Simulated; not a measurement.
# ZrSnTe (P4/nmm): from the first guess to the electronic structure, part 2 of 2

What volume does ZrSnTe (P4/nmm) take, and is it a metal or an insulator at this level? The pressure is brought towards zero step by step, and the electronic structure follows.

DFT r²SCAN, scalar-relativistic, plane waves, PAW (the target; the first runs use scalar-relativistic PBE).

## 7. The electronic structure

Contents of input.yaml:

```yaml
crystal:
  lattice:
    - [4.0928890229, 0.0, 0.0]
    - [0.0, 4.0928890229, 0.0]
    - [0.0, 0.0, 8.7952824886]
  atoms:
    - { symbol: Sn, position: [0.0, 0.0, 0.0] }
    - { symbol: Sn, position: [0.5, 0.5, 0.0] }
    - { symbol: Te, position: [0.5, 0.0, 0.6199158857] }
    - { symbol: Te, position: [0.0, 0.5, 0.3800841143] }
    - { symbol: Zr, position: [0.5, 0.0, 0.2633507893] }
    - { symbol: Zr, position: [0.0, 0.5, 0.7366492107] }
basis:
  ecutwfc: 500
  ecutrho_ratio: 4
kpoints:
  mp_grid: { grid: [8, 8, 4] }
  band_path:
    path:
      - [[0.0, 0.0, 0.0], [0.0, 0.5, 0.0], [0.5, 0.5, 0.0], [0.0, 0.0, 0.0], [0.0, 0.0, 0.5], [0.0, 0.5, 0.5], [0.5, 0.5, 0.5], [0.0, 0.0, 0.5]]
      - [[0.0, 0.5, 0.0], [0.0, 0.5, 0.5]]
      - [[0.5, 0.5, 0.0], [0.5, 0.5, 0.5]]
    npoints: 14
hamiltonian:
  xc: r2scan
scf:
  occupations: { method: gaussian, width: 0.05 }
  n_extra_bands: 26
output:
  forces: true
  stress: true
  eigenvalues: true
  populations: true
  dos: { projected: true, de: 0.02, nscf_kmesh: { grid: [12, 12, 6] } }
  bader: true
  write_density: true
  write_potential: true
  elf: true
  volumetric_format: npy
```

Command:

```
dft run input.yaml --threads 4 --pin off --max-ram 7168MiB --backend cpu --events-out ev --progress --plain --runs-dir out
```

Output:

```text
Warning: RAYON_NUM_THREADS=4 ignored (pool sized by the plan → 4); use --threads N
scf.n_extra_bands = 26 over 42 filled bands (N_el = 84.0): the run solves 68 bands
Engine: dft, aarch64-unknown-linux-gnu
Pseudopotentials: kind: paw
Pseudopotential: Sn, paw, valence charge 14, recommended cutoff 500 eV (meta_gga), Sn.paw
Pseudopotential: Te, paw, valence charge 16, recommended cutoff 500 eV (meta_gga), Te.paw
Pseudopotential: Zr, paw, valence charge 12, recommended cutoff 500 eV (meta_gga), Zr.paw
Functional definition: r2SCAN
  parameter k0 = 0.174
  parameter k1 = 0.065
  parameter a1 = 4.9479
  exchange = r2scan_x(k0 = k0, k1 = k1, a1 = a1)
  correlation = r2scan_c
Crystal: 6 atoms, lattice volume = 147.336 Å³
Basis set: ecut = 500 eV, 3801 PW (Γ), exchange–correlation on 120×120×288 points (64 copies of the dense FFT grid, shifted against one another)
Bands: 68, of which v1, the nominal top of the filled ones, is band 42 counted from 1 (41 counted from 0)
Symmetry: 16 space group operations
Space group: P4/nmm (ITA 129), of the structure as read, at distance tolerance 5.3e-5 Å
k-points: 45 of 256
Non-local potential: Sn, projectors of the file, l = 0: 2, l = 1: 2, l = 2: 2, l = 3: 2
Non-local potential: Te, projectors of the file, l = 0: 2, l = 1: 2, l = 2: 2, l = 3: 2
Non-local potential: Zr, projectors of the file, l = 0: 3, l = 1: 2, l = 2: 2, l = 3: 2
PAW form: soft (Blöchl's): semilocal exchange-correlation on the pseudo side does not see the compensation charge
PAW frozen core: Sn, regenerated for the run's functional (the file was generated under x = pbe(κ = 0.804, μ = 0.2195149727645171), c = pbe(β = 0.06672455060314922))
PAW frozen core: Te, regenerated for the run's functional (the file was generated under x = pbe(κ = 0.804, μ = 0.2195149727645171), c = pbe(β = 0.06672455060314922))
PAW frozen core: Zr, regenerated for the run's functional (the file was generated under x = pbe(κ = 0.804, μ = 0.2195149727645171), c = pbe(β = 0.06672455060314922))
PAW one-centre angular grid: Sn, 590 points (default); XC on 249 of its mesh's 2787 points in the sphere
PAW one-centre angular grid: Te, 590 points (default); XC on 160 Gauss nodes
PAW one-centre angular grid: Zr, 590 points (default); XC on 160 Gauss nodes
Initial density: superposition of atomic densities (neutral atoms: chi_scale 0, normalization atom), corrected by the library's trained network
Initial wavefunctions: pseudopotential atomic-orbital guess
Functional: x = r2scan, c = r2scan; τ floored in thin density (d = 2e-4 eV/Å³)
SCF iter   1: F=—  HF=-34461.554423 eV  |F-HF|=—  |Δ(HF+E_count)|=         —  Δρ=7.72e-3  dr2=1.54e-1  dr2_τ=2.00e-2  ethr=1.77e-3  ⟨swp⟩=6.0  Hψ=13619  notcnv=0  defer=367
preconditioner: auto → Kerker (q_TF=auto, 2.484 Å⁻¹)  [metal: Δε(μ)=0.041 eV  Ē_g=11.326 eV  σ=0.050 eV  W_gap=0.43  n_scr=38 (ndim 8)  ℏωp=16.2 eV  f_vac=0.000  D(μ)=2.56/eV (n_scr^D=16)]
SCF iter   2: F=—  HF=-34461.668325 eV  |F-HF|=—  |Δ(HF+E_count)|=   1.14e-1  Δρ=4.42e-3  dr2=4.40e-2  dr2_τ=1.75e-3  ethr=1.84e-4  ⟨swp⟩=2.0  Hψ=4389  notcnv=0  defer=843
SCF iter   3: F=—  HF=-34461.669572 eV  |F-HF|=—  |Δ(HF+E_count)|=   1.25e-3  Δρ=1.01e-3  dr2=3.05e-3  dr2_τ=9.39e-5  ethr=5.23e-5  ⟨swp⟩=2.0  Hψ=4048  notcnv=0  defer=843
SCF iter   4: F=—  HF=-34461.669966 eV  |F-HF|=—  |Δ(HF+E_count)|=   3.94e-4  Δρ=3.68e-4  dr2=7.26e-4  dr2_τ=1.27e-5  ethr=3.64e-6  ⟨swp⟩=2.0  Hψ=3397  notcnv=0  defer=843
SCF iter   5: F=—  HF=-34461.670019 eV  |F-HF|=—  |Δ(HF+E_count)|=   5.25e-5  Δρ=1.05e-4  dr2=7.26e-5  dr2_τ=4.40e-7  ethr=8.64e-7  ⟨swp⟩=2.0  Hψ=2669  notcnv=0  defer=843
SCF iter   6: F=—  HF=-34461.670025 eV  |F-HF|=—  |Δ(HF+E_count)|=   6.73e-6  Δρ=5.48e-5  dr2=1.10e-5  dr2_τ=1.67e-7  ethr=8.64e-8  ⟨swp⟩=2.0  Hψ=3000  notcnv=0  defer=843
SCF iter   7: F=—  HF=-34461.670027 eV  |F-HF|=—  |Δ(HF+E_count)|=   1.29e-6  Δρ=1.88e-5  dr2=9.34e-7  dr2_τ=1.84e-8  ethr=1.31e-8  ⟨swp⟩=2.0  Hψ=2861  notcnv=0  defer=843
SCF iter   8: F=-34461.670027 eV  HF=-34461.670027 eV  |F-HF|=3.02e-9  |Δ(HF+E_count)|=   2.70e-7  Δρ=4.08e-6  dr2=4.24e-8  dr2_τ=4.43e-10  ethr=1.19e-10  ⟨swp⟩=16.8  Hψ=26110  notcnv=0
SCF 1 converged in 8 iterations: F = -34461.670027 eV  dr2 = 4.24e-8
NSCF: frozen V_eff on 129 k-points
NSCF: frozen V_eff on 112 k-points
SCF converged after 8 iterations
Free energy (F): -34461.670027 eV
Harris-Foulkes:  -34461.670027 eV  (|F-HF|=3.02e-9)
Internal energy: -34461.666314 eV  (E = F + TS)
E sigma→0 (E₀):  -34461.668171 eV
Entropy (-TS):   -0.003713 eV (-0.619 meV/atom)
Fermi energy:    13.460940 eV
--- Per-component energies (eV) ---
  E_band       = -782.446527
  E_kinetic    = 1401.628369
  E_local      = -4846.658433  (includes V_loc(G=0)·N_el)
  E_nonlocal   = -525.581249
  E_hartree    = 2837.576050
  E_xc         = -1292.660879
  E_vxc        = -855.974350  (∫ρ·V_xc dr)
  E_paw        = -23639.246493  (= ΣΔE_a)
  E_vpaw       = -1682.092321  (= ΣTr[D̂ρ^β])
  E_aug_tail   = -0.000055  (compensation charges beyond the density's cutoff)
  E_vtau       = 51.076797  (kinetic-family band-sum trace: ∫τ·v_τ [+ j·A + Jᵃ·Aᵃ] dr)
  E_ewald      = -8398.434490
  E_core_change = 1.710867  (= ΣΔE_core)
  E_smearing   = -0.003713  (= −TS)
  E_closure    = -0.000000  (closes the sum)
  Σ components = -34461.670027   (vs F -34461.670027, Δ=0.00e0)
--- Forces (eV/Å), atoms counted from 1 ---
  atom   1  Sn     0.00000000     0.00000000    -0.00000000
  atom   2  Sn     0.00000000     0.00000000    -0.00000000
  atom   3  Te     0.00000000     0.00000000    -0.00134918
  atom   4  Te     0.00000000     0.00000000     0.00134918
  atom   5  Zr     0.00000000     0.00000000     0.00590106
  atom   6  Zr     0.00000000     0.00000000    -0.00590106
  max |Σ_I F_I| component: 8.67e-19 eV/Å
--- Stress (GPa, compression-positive) ---
        0.003053       0.000000       0.000000
        0.000000       0.003053       0.000000
        0.000000       0.000000       0.008578
  P = ⅓ Tr σ = 0.0049 GPa (0.049 kbar)
--- Band table (eV; the first three rows and the last of 45) ---
  k-point 0: bands = ["-38.2712", "-38.2709", "-24.8098", "-24.7995", "-24.7940", "-24.7884", "-24.7834", "-24.7834", "-24.7811", "-24.7739", "-24.7728", "-24.7728", "-15.6069", "-15.6069", "-15.6064", "-15.6064", "-15.5582", "-15.5423", "-9.3167", "-9.0878", "-8.9276", "-8.8592", "-8.8592", "-8.6601", "-8.6601", "-8.6485", "-8.5875", "-8.4365", "-0.1892", "1.5353", "2.2042", "8.5980", "8.6621", "9.9234", "9.9234", "9.9903", "10.6754", "10.6754", "11.5367", "12.0564", "12.0564", "12.8390", "13.6713", "13.6961", "14.0842", "14.1716", "14.2499", "14.2499", "16.1567", "16.6410", "16.6410", "17.3134", "17.7527", "18.5946", "18.9579", "19.1016", "20.7832", "20.7832", "21.2924", "21.3918", "21.3918", "21.4635", "21.4635", "23.1357", "23.4077", "23.5164", "25.0118", "26.3785"]
  k-point 1: bands = ["-38.2711", "-38.2710", "-24.8098", "-24.7995", "-24.7940", "-24.7884", "-24.7834", "-24.7834", "-24.7811", "-24.7739", "-24.7727", "-24.7727", "-15.6077", "-15.6077", "-15.6056", "-15.6056", "-15.5566", "-15.5440", "-9.3167", "-9.0878", "-8.9276", "-8.8592", "-8.8592", "-8.6601", "-8.6601", "-8.6485", "-8.5875", "-8.4365", "-0.1446", "1.3187", "2.4044", "7.9176", "9.6566", "9.9290", "9.9290", "10.0107", "10.6500", "10.6500", "11.4478", "12.0721", "12.0721", "12.1769", "13.8518", "13.8834", "14.0866", "14.1690", "14.3688", "14.3688", "16.0126", "16.4094", "16.4094", "17.2931", "17.7891", "18.0367", "18.9590", "19.9008", "20.2921", "20.2921", "21.8084", "21.8084", "21.9765", "22.3142", "22.3142", "23.0969", "23.3417", "23.5576", "24.6307", "25.2915"]
  k-point 2: bands = ["-38.2711", "-38.2710", "-24.8098", "-24.7995", "-24.7940", "-24.7884", "-24.7834", "-24.7834", "-24.7811", "-24.7739", "-24.7727", "-24.7727", "-15.6081", "-15.6081", "-15.6052", "-15.6052", "-15.5544", "-15.5461", "-9.3167", "-9.0878", "-8.9276", "-8.8592", "-8.8592", "-8.6601", "-8.6601", "-8.6485", "-8.5875", "-8.4365", "-0.0936", "1.1502", "2.5510", "7.6535", "9.9348", "9.9348", "10.0325", "10.6249", "10.6249", "10.8064", "10.9967", "11.3648", "12.0873", "12.0873", "14.0823", "14.0891", "14.0952", "14.1662", "14.5112", "14.5112", "15.7833", "16.1663", "16.1663", "17.2709", "17.3280", "17.7734", "20.0353", "20.0353", "20.3455", "20.6432", "20.6993", "22.3248", "22.3248", "23.0514", "23.3748", "23.3748", "23.8921", "23.9989", "23.9989", "24.1211"]
  k-point 44: bands = ["-38.2671", "-38.2671", "-24.8062", "-24.8062", "-24.7857", "-24.7857", "-24.7856", "-24.7856", "-24.7753", "-24.7753", "-24.7724", "-24.7724", "-15.6501", "-15.6501", "-15.6501", "-15.6501", "-15.5389", "-15.5389", "-9.0843", "-9.0843", "-8.8862", "-8.8862", "-8.8299", "-8.8299", "-8.6413", "-8.6413", "-8.5663", "-8.5663", "1.4905", "1.4905", "5.9943", "5.9943", "7.6834", "7.6834", "7.7062", "7.7062", "10.1793", "10.1793", "10.3050", "10.3050", "11.1093", "11.1093", "14.7958", "14.7958", "15.3165", "15.3165", "15.5936", "15.5936", "15.8783", "15.8783", "16.9244", "16.9244", "18.2191", "18.2191", "20.5035", "20.5035", "21.2795", "21.2795", "21.6123", "21.6123", "23.7079", "23.7079", "24.6347", "24.6347", "25.4454", "25.4454", "26.4970", "26.4970"]
--- Löwdin populations: 6 sites ---
  site symbol       q [e]
     0     Sn     14.1250
     1     Sn     14.1250
     2     Te     16.1359
     3     Te     16.1359
     4     Zr     11.5998
     5     Zr     11.5998
  spilling = 0.003316 (of n_electrons = 84.000000)
--- Bader charges: 6 sites ---
  site symbol  charge [e]  shift [e]
     0     Sn     -0.5318     0.0000
     1     Sn     -0.5318     0.0000
     2     Te     -0.9946     0.0000
     3     Te     -0.9946     0.0000
     4     Zr      1.5264     0.0000
     5     Zr      1.5264     0.0000
  estimated error of the sums over rays = 6.4e-4 e
```

It took 76 s on 4 threads of Arm Neoverse V1, shared host; peak memory 1.4 GiB.

In short: volume 24.556 Å³/atom, pressure 0.00 GPa, metallic.

From the band file, the three levels under and over the Fermi level at the path's corners (eV, zero at the Fermi level):

```csv
point,filled,empty
Γ,-1.41 -1.41 -0.62,0.21 0.23 0.62
X,-1.68 -0.73 -0.73,0.64 0.64 1.60
M,-3.45 -2.17 -2.17,1.85 1.85 1.95
Z,-2.10 -1.37 -1.37,0.62 0.63 0.63
R,-1.52 -0.45 -0.45,0.86 0.86 1.47
A,-3.16 -2.35 -2.35,1.33 1.33 1.86
```

Bands that cross the Fermi level on the path (counted from 0), with the number of crossings: 41: 2, 42: 2.

States per cell in windows of 1 eV (zero at the Fermi level), total and by projection:

```csv
from,to,total,Zr 4d,Te 5p,Sn 5p,Sn 5s
-7,-6,0.47,0.06,0.02,0.14,0.23
-6,-5,3.38,0.45,1.96,0.46,0.17
-5,-4,2.55,0.39,1.29,0.53,0.14
-4,-3,4.74,0.99,2.61,0.81,0.09
-3,-2,4.11,1.32,1.53,1.05,0.07
-2,-1,4.22,1.84,0.88,1.28,0.07
-1,0,1.40,0.69,0.25,0.35,0.05
0,1,2.31,1.74,0.19,0.15,0.07
1,2,7.48,5.44,0.47,0.55,0.35
2,3,5.16,3.00,0.74,0.57,0.30
3,4,4.28,1.80,0.83,0.71,0.11
4,5,3.80,0.79,0.36,1.06,0.08
5,6,2.37,0.24,0.15,0.53,0.11
```

Below -7 eV the file holds 2.3 more states, down to its end at -10 eV.

The projection uses the shells of the potentials' files: it has no valence p orbitals on Zr, so such weight is missing from the shares.

Density in a lattice plane of the grid's cell (edges 4.09 and 8.80 Å, at 0.000 of the third edge), which holds Sn and Te and Zr.

Ten even steps from '0' (0.04 e/Å³) to '9' (16.72 e/Å³):
```
420000000002
000000000000
000000000000
000000000000
000000000000
000000100000
000014741000
000015851000
000001210000
000000000000
000000000000
000000000000
000000100000
000012221000
000012121000
000001110000
000000000000
000000000000
420000000002
951000000015
```
Columns run along the first of these edges and rows up along the second, over one cell in 12 and 20 even steps from the bottom left corner. Atoms in the plane (fractional): Sn at (0.00, 0.00), Te at (0.50, 0.62), Zr at (0.50, 0.26).

ELF in the same plane.

Values, 12 rows by 6 columns:
```
0.22 0.32 0.21 0.04 0.21 0.32
0.59 0.41 0.10 0.08 0.10 0.41
0.24 0.36 0.60 0.52 0.60 0.36
0.17 0.65 0.42 0.06 0.42 0.65
0.07 0.54 0.40 0.03 0.40 0.54
0.02 0.18 0.69 0.68 0.69 0.18
0.07 0.08 0.17 0.25 0.17 0.08
0.17 0.09 0.55 0.78 0.55 0.09
0.24 0.08 0.79 0.10 0.79 0.08
0.59 0.49 0.29 0.52 0.29 0.49
0.22 0.34 0.44 0.14 0.44 0.34
0.00 0.19 0.33 0.14 0.33 0.19
```
Columns run along the first of these edges and rows up along the second, over one cell in 6 and 12 even steps from the bottom left corner. Atoms in the plane (fractional): Sn at (0.00, 0.00), Te at (0.50, 0.62), Zr at (0.50, 0.26).

Both are smooth fields of the valence electrons: close to the nuclei they are not physical.

The highest ELF values outside the cores: 0.80 on the Te–Zr line, 1.3 Å from Te; 0.62 beside Sn, off the lines to its neighbours, 1.5 Å from Sn.

## 8. Results

This closing draws on all 2 parts.

| quantity | value |
| --- | --- |
| space group | P4/nmm (No. 129) |
| conventional cell | a = 4.093 Å, b = 4.093 Å, c = 8.795 Å, α = 90.00°, β = 90.00°, γ = 90.00° |
| volume | 24.556 Å³/atom |
| pressure | 0.00 GPa |
| gap | none (metal) |
| states at the Fermi level | 0.18 at the level itself, in a deep dip (mean within 0.5 eV about 1.5), per eV per cell |
| Bader charges | Sn -0.53; Te -0.99; Zr +1.53 e |
| highest ELF outside the cores | 0.80, about 1.3 Å from Te |

**Reading.** The volume stayed near 24.56 Å³/atom, where the pressure is zero within 0.01 GPa. There is no gap at this level of theory; the largest share of the states at the Fermi level is Zr 4d (74 % of the projected weight). The density of states has a deep dip at the Fermi level, the mark of a semimetal or of a narrowly closed gap. The Bader partition leaves Zr most positive, at +1.53 e. Spin–orbit coupling is left out, though the cell holds Te; it can open a gap where p bands cross. No dispersion term is included, so distances between weakly bound layers or units are the least certain numbers.
